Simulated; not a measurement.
# Te₂Mo: a line through a two-coordinate scan

One line of a two-coordinate grid on Te₂Mo (P-6m2, No. 187; 9 atoms in the cell): amplitude of mode 10 (119 cm⁻¹) is varied, at amplitude of mode 15 (121 cm⁻¹) = −0.230 Å.

Method: DFT LDA, scalar-relativistic, plane waves, PAW.

2 further runs of the same task are left out: 1 that didn't finish, 1 set aside as unsound or not needed.

## 1. The system as given

It takes space group P-6m2 (No. 187, hexagonal). The conventional cell has a = 3.471 Å, b = 3.471 Å, c = 30.225 Å, α = 90.00°, β = 90.00°, γ = 120.00°. Te (site symmetry 3m) has 3 Mo at 2.69 Å as nearest neighbours. Mo (site symmetry 3m) has 6 Te at 2.69 Å as nearest neighbours. Mo (site symmetry -6m2) has 6 Te at 2.69 Å as nearest neighbours.

Structure file:

```
Te Mo
1.0
     3.47115    0.00000    0.00000
    -1.73557    3.00610    0.00000
     0.00000    0.00000   30.22471
Te Mo
6 3
Direct
  0.00000 0.00000 0.94055
  0.33333 0.66667 0.71301
  0.33333 0.66667 0.16822
  0.33333 0.66667 0.83178
  0.33333 0.66667 0.28699
  0.00000 0.00000 0.05945
  0.00000 0.00000 0.77230
  0.00000 0.00000 0.22770
  0.33333 0.66667 0.00000
```

It goes back to an entry of the Materials Project, which need not be the stable form.

This cell was relaxed beforehand with the same method: volume 35.04 Å³/atom, gap on the mesh 0.86 eV.

## 2. Plan of the line

The energy is mapped over two normal modes frozen in (zone-centre modes of the cell shown).

The axes are (1) amplitude of mode 10 (119 cm⁻¹), largest displacement: 9 values from −0.216 Å; (2) amplitude of mode 15 (121 cm⁻¹), largest displacement: 9 values from −0.230 Å.

Nothing else is relaxed (the cell and all other modes fixed). Energies count from the relaxed high-symmetry cell. Points are written as (first, second).

The modes come from a phonon run on the reference cell, made beforehand.

Displacement patterns for an amplitude of 1 (Å):

| atom | x1 | y1 | z1 | x2 | y2 | z2 |
| --- | --- | --- | --- | --- | --- | --- |
| Te1 | 1.000 | 0.000 | 0.000 | 0.000 | 1.000 | 0.000 |
| Te2 | -0.762 | 0.000 | 0.000 | 0.000 | 0.635 | 0.000 |
| Te3 | -0.763 | 0.000 | 0.000 | 0.000 | 0.676 | 0.000 |
| Te4 | 0.763 | 0.000 | 0.000 | 0.000 | -0.676 | 0.000 |
| Te5 | 0.762 | 0.000 | 0.000 | 0.000 | -0.635 | 0.000 |
| Te6 | -1.000 | 0.000 | 0.000 | 0.000 | -1.000 | 0.000 |
| Mo7 | -0.011 | 0.000 | 0.000 | 0.000 | -0.005 | 0.000 |
| Mo8 | 0.011 | 0.000 | 0.000 | 0.000 | 0.005 | 0.000 |
| Mo9 | 0.000 | 0.000 | 0.000 | 0.000 | 0.000 | 0.000 |

## 3. Point (−0.216 Å, −0.230 Å)

Input file input.yaml:

```yaml
crystal:
  lattice:
    - [3.4711457393, 0.0, 0.0]
    - [-1.7355728697, 3.0061003905, 0.0]
    - [0.0, 0.0, 30.2247056886]
  atoms:
    - { symbol: Te, position: [-0.1004828342, -0.0765110842, 0.9405541555] }
    - { symbol: Te, position: [0.3564814127, 0.6181076183, 0.7130078348] }
    - { symbol: Te, position: [0.3549701002, 0.6149233675, 0.1682157977] }
    - { symbol: Te, position: [0.3116965665, 0.7184099658, 0.8317842023] }
    - { symbol: Te, position: [0.310185254, 0.715225715, 0.2869921652] }
    - { symbol: Te, position: [0.1004828342, 0.0765110842, 0.0594458445] }
    - { symbol: Mo, position: [0.000864032, 0.0004121366, 0.7722995421] }
    - { symbol: Mo, position: [-0.000864032, -0.0004121366, 0.2277004579] }
    - { symbol: Mo, position: [0.3333333333, 0.6666666667, 0.0] }
basis:
  ecutwfc: 420
kpoints:
  mp_grid: { grid: [9, 9, 1] }
hamiltonian:
  xc: lda
  pseudopotentials: { kind: paw, paw: { folder: soft_1 } }
scf:
  occupations: { method: gaussian, width: 0.05 }
output:
  forces: true
  stress: true
  eigenvalues: true
```

Started as:

```console
> dft run input.yaml --threads 4 --pin off --max-ram 8192MiB --backend cpu --events-out ev --progress --plain --runs-dir out
```

Log (excerpt; [...] marks lines left out):

```text
Warning: <dir> the record states the generating functional pbe (its physics header spells it `PBE`), which answers neither for hamiltonian.xc's functional nor for the lda family's — results may be inconsistent (PPs are generated against a specific XC)
[...]
Warning: RAYON_NUM_THREADS=4 ignored (pool sized by the plan → 4); use --threads N
[...]
Pseudopotentials: kind: paw
Pseudopotential: Te, paw, valence charge 16, recommended cutoff 420 eV (normal), <dir>
Pseudopotential: Mo, paw, valence charge 14, recommended cutoff 420 eV (normal), <dir>
Functional definition: SPW92
[...]
Crystal: 9 atoms, lattice volume = 315.383 Å³
Basis set: ecut = 420 eV, 6143 PW (Γ)
Bands: 83, of which v1, the nominal top of the filled ones, is band 69 counted from 1 (68 counted from 0)
Symmetry: 1 space group operations
Space group: P1 (ITA 1), of the structure as read, at distance tolerance 6.8e-5 Å
k-points: 41 of 81 (time reversal used)
[...]
SCF iter   1: F=—  HF=-55495.541626 eV  |F-HF|=—  |Δ(HF+E_count)|=         —  Δρ=4.10e-2  dr2=6.86e0  ethr=3.10e-3  ⟨swp⟩=10.2  Hψ=15458  notcnv=0  defer=5
[...]
SCF iter  14: F=-55493.414115 eV  HF=-55493.414115 eV  |F-HF|=6.55e-10  |Δ(HF+E_count)|=   8.24e-9  Δρ=8.64e-7  dr2=2.80e-9  ethr=7.25e-11  ⟨swp⟩=4.0  Hψ=8772  notcnv=0
[...]
SCF converged after 14 iterations
Free energy (F): -55493.414115 eV
[...]
E sigma→0 (E₀):  -55493.414115 eV
Fermi energy:    7.688245 eV
[...]
--- Forces (eV/Å), atoms counted from 1 ---
  atom   1  Te     1.95086659     1.51068612    -0.96353027
  atom   2  Te    -0.82882969     0.96765766    -0.37004124
  atom   3  Te    -0.81952975     1.04593991    -0.37218073
  atom   4  Te     1.37039324    -1.07479998     0.48721216
  atom   5  Te     1.35425488    -1.02018606     0.47040180
  atom   6  Te    -0.88822301    -1.59180454     0.72231014
  atom   7  Mo    -0.55395058     0.04994147    -0.13153072
  atom   8  Mo    -0.52760856     0.05848512    -0.07617321
[...]
--- Stress (GPa, compression-positive) ---
        0.743144      -0.010359       1.464426
       -0.010359       0.690930      -6.084051
        1.464426      -6.084051       3.214805
  P = ⅓ Tr σ = 1.5496 GPa (15.496 kbar)
--- Band table (eV; the first three rows and the last of 41) ---
[...]
```

Wall time 40 s (4 threads of Arm Neoverse V1, shared host); peak memory 1.2 GiB.

On the map this point reads 1.34 eV.

## 4. Point (−0.162 Å, −0.230 Å)

Input file input.yaml:

```yaml
crystal:
  lattice:
    - [3.4711457393, 0.0, 0.0]
    - [-1.7355728697, 3.0061003905, 0.0]
    - [0.0, 0.0, 30.2247056886]
  atoms:
    - { symbol: Te, position: [-0.0849260112, -0.0765110842, 0.9405541555] }
    - { symbol: Te, position: [0.3446245118, 0.6181076183, 0.7130078348] }
    - { symbol: Te, position: [0.3430929961, 0.6149233675, 0.1682157977] }
    - { symbol: Te, position: [0.3235736706, 0.7184099658, 0.8317842023] }
    - { symbol: Te, position: [0.3220421549, 0.715225715, 0.2869921652] }
    - { symbol: Te, position: [0.0849260112, 0.0765110842, 0.0594458445] }
    - { symbol: Mo, position: [0.000699541, 0.0004121366, 0.7722995421] }
    - { symbol: Mo, position: [-0.000699541, -0.0004121366, 0.2277004579] }
    - { symbol: Mo, position: [0.3333333333, 0.6666666667, 0.0] }
basis:
  ecutwfc: 420
kpoints:
  mp_grid: { grid: [9, 9, 1] }
hamiltonian:
  xc: lda
  pseudopotentials: { kind: paw, paw: { folder: soft_1 } }
scf:
  occupations: { method: gaussian, width: 0.05 }
output:
  forces: true
  stress: true
  eigenvalues: true
```

Started as:

```console
> dft run input.yaml --threads 4 --pin off --max-ram 8192MiB --backend cpu --events-out ev --progress --plain --runs-dir out
```

Log (excerpt; [...] marks lines left out):

```text
Warning: <dir> the record states the generating functional pbe (its physics header spells it `PBE`), which answers neither for hamiltonian.xc's functional nor for the lda family's — results may be inconsistent (PPs are generated against a specific XC)
[...]
Warning: RAYON_NUM_THREADS=4 ignored (pool sized by the plan → 4); use --threads N
[...]
Pseudopotentials: kind: paw
Pseudopotential: Te, paw, valence charge 16, recommended cutoff 420 eV (normal), <dir>
Pseudopotential: Mo, paw, valence charge 14, recommended cutoff 420 eV (normal), <dir>
Functional definition: SPW92
[...]
Crystal: 9 atoms, lattice volume = 315.383 Å³
Basis set: ecut = 420 eV, 6143 PW (Γ)
Bands: 83, of which v1, the nominal top of the filled ones, is band 69 counted from 1 (68 counted from 0)
Symmetry: 1 space group operations
Space group: P1 (ITA 1), of the structure as read, at distance tolerance 6.8e-5 Å
k-points: 41 of 81 (time reversal used)
[...]
SCF iter   1: F=—  HF=-55495.848276 eV  |F-HF|=—  |Δ(HF+E_count)|=         —  Δρ=4.11e-2  dr2=6.95e0  ethr=3.10e-3  ⟨swp⟩=10.2  Hψ=15489  notcnv=0  defer=5
[...]
SCF iter  13: F=-55493.706340 eV  HF=-55493.706340 eV  |F-HF|=1.39e-8  |Δ(HF+E_count)|=  8.73e-11  Δρ=1.31e-6  dr2=1.83e-8  ethr=7.25e-11  ⟨swp⟩=12.9  Hψ=12026  notcnv=0
[...]
SCF converged after 13 iterations
Free energy (F): -55493.706340 eV
[...]
E sigma→0 (E₀):  -55493.706340 eV
Fermi energy:    7.683476 eV
[...]
--- Forces (eV/Å), atoms counted from 1 ---
  atom   1  Te     1.46807349     1.40817329    -0.70336426
  atom   2  Te    -0.62320093     1.03333398    -0.29897802
  atom   3  Te    -0.61635967     1.11400202    -0.29926179
  atom   4  Te     1.03000456    -1.01081933     0.34750607
  atom   5  Te     1.01752670    -0.95893528     0.33882569
  atom   6  Te    -0.66973552    -1.70792842     0.62816374
  atom   7  Mo    -0.41607737    -0.08053508    -0.06410041
  atom   8  Mo    -0.39586979    -0.07164376    -0.01660766
[...]
--- Stress (GPa, compression-positive) ---
        0.587071      -0.008768       1.097056
       -0.008768       0.539997      -6.104212
        1.097056      -6.104212       2.520207
  P = ⅓ Tr σ = 1.2158 GPa (12.158 kbar)
--- Band table (eV; the first three rows and the last of 41) ---
[...]
```

It took 36 s on 4 threads of Arm Neoverse V1, shared host; peak memory 1.2 GiB.

On the map this point reads 1.05 eV.

## 5. Point (−0.108 Å, −0.230 Å)

Input file input.yaml:

```yaml
crystal:
  lattice:
    - [3.4711457393, 0.0, 0.0]
    - [-1.7355728697, 3.0061003905, 0.0]
    - [0.0, 0.0, 30.2247056886]
  atoms:
    - { symbol: Te, position: [-0.0693691882, -0.0765110842, 0.9405541555] }
    - { symbol: Te, position: [0.3327676109, 0.6181076183, 0.7130078348] }
    - { symbol: Te, position: [0.331215892, 0.6149233675, 0.1682157977] }
    - { symbol: Te, position: [0.3354507747, 0.7184099658, 0.8317842023] }
    - { symbol: Te, position: [0.3338990557, 0.715225715, 0.2869921652] }
    - { symbol: Te, position: [0.0693691882, 0.0765110842, 0.0594458445] }
    - { symbol: Mo, position: [0.0005350501, 0.0004121366, 0.7722995421] }
    - { symbol: Mo, position: [-0.0005350501, -0.0004121366, 0.2277004579] }
    - { symbol: Mo, position: [0.3333333333, 0.6666666667, 0.0] }
basis:
  ecutwfc: 420
kpoints:
  mp_grid: { grid: [9, 9, 1] }
hamiltonian:
  xc: lda
  pseudopotentials: { kind: paw, paw: { folder: soft_1 } }
scf:
  occupations: { method: gaussian, width: 0.05 }
output:
  forces: true
  stress: true
  eigenvalues: true
```

Started as:

```console
> dft run input.yaml --threads 4 --pin off --max-ram 8192MiB --backend cpu --events-out ev --progress --plain --runs-dir out
```

Log (excerpt; [...] marks lines left out):

```text
Warning: <dir> the record states the generating functional pbe (its physics header spells it `PBE`), which answers neither for hamiltonian.xc's functional nor for the lda family's — results may be inconsistent (PPs are generated against a specific XC)
[...]
Warning: RAYON_NUM_THREADS=4 ignored (pool sized by the plan → 4); use --threads N
[...]
Pseudopotentials: kind: paw
Pseudopotential: Te, paw, valence charge 16, recommended cutoff 420 eV (normal), <dir>
Pseudopotential: Mo, paw, valence charge 14, recommended cutoff 420 eV (normal), <dir>
Functional definition: SPW92
[...]
Crystal: 9 atoms, lattice volume = 315.383 Å³
Basis set: ecut = 420 eV, 6143 PW (Γ)
Bands: 83, of which v1, the nominal top of the filled ones, is band 69 counted from 1 (68 counted from 0)
Symmetry: 1 space group operations
Space group: P1 (ITA 1), of the structure as read, at distance tolerance 6.8e-5 Å
k-points: 41 of 81 (time reversal used)
[...]
SCF iter   1: F=—  HF=-55496.067908 eV  |F-HF|=—  |Δ(HF+E_count)|=         —  Δρ=4.12e-2  dr2=7.01e0  ethr=3.10e-3  ⟨swp⟩=10.1  Hψ=15410  notcnv=0  defer=7
[...]
SCF iter  13: F=-55493.915602 eV  HF=-55493.915603 eV  |F-HF|=4.92e-8  |Δ(HF+E_count)|=   3.16e-8  Δρ=1.75e-6  dr2=5.66e-8  ethr=7.25e-11  ⟨swp⟩=12.0  Hψ=13663  notcnv=0
[...]
SCF converged after 13 iterations
Free energy (F): -55493.915602 eV
[...]
E sigma→0 (E₀):  -55493.915602 eV
Fermi energy:    7.682704 eV
[...]
--- Forces (eV/Å), atoms counted from 1 ---
  atom   1  Te     0.98092963     1.33457541    -0.51754886
  atom   2  Te    -0.41618847     1.08035837    -0.24824358
  atom   3  Te    -0.41168584     1.16274882    -0.24720515
  atom   4  Te     0.68768500    -0.96498492     0.24778019
  atom   5  Te     0.67918747    -0.91505348     0.24486143
  atom   6  Te    -0.44806630    -1.79124958     0.56111270
  atom   7  Mo    -0.27767102    -0.17397186    -0.01595595
  atom   8  Mo    -0.26398765    -0.16484704     0.02593255
[...]
--- Stress (GPa, compression-positive) ---
        0.472953      -0.006318       0.730873
       -0.006318       0.432796      -6.118591
        0.730873      -6.118591       2.024177
  P = ⅓ Tr σ = 0.9766 GPa (9.766 kbar)
--- Band table (eV; the first three rows and the last of 41) ---
[...]
```

It took 37 s on 4 threads of Arm Neoverse V1, shared host; peak memory 1.2 GiB.

That is 0.84 eV from the zero.

[end of part 1 of 2]
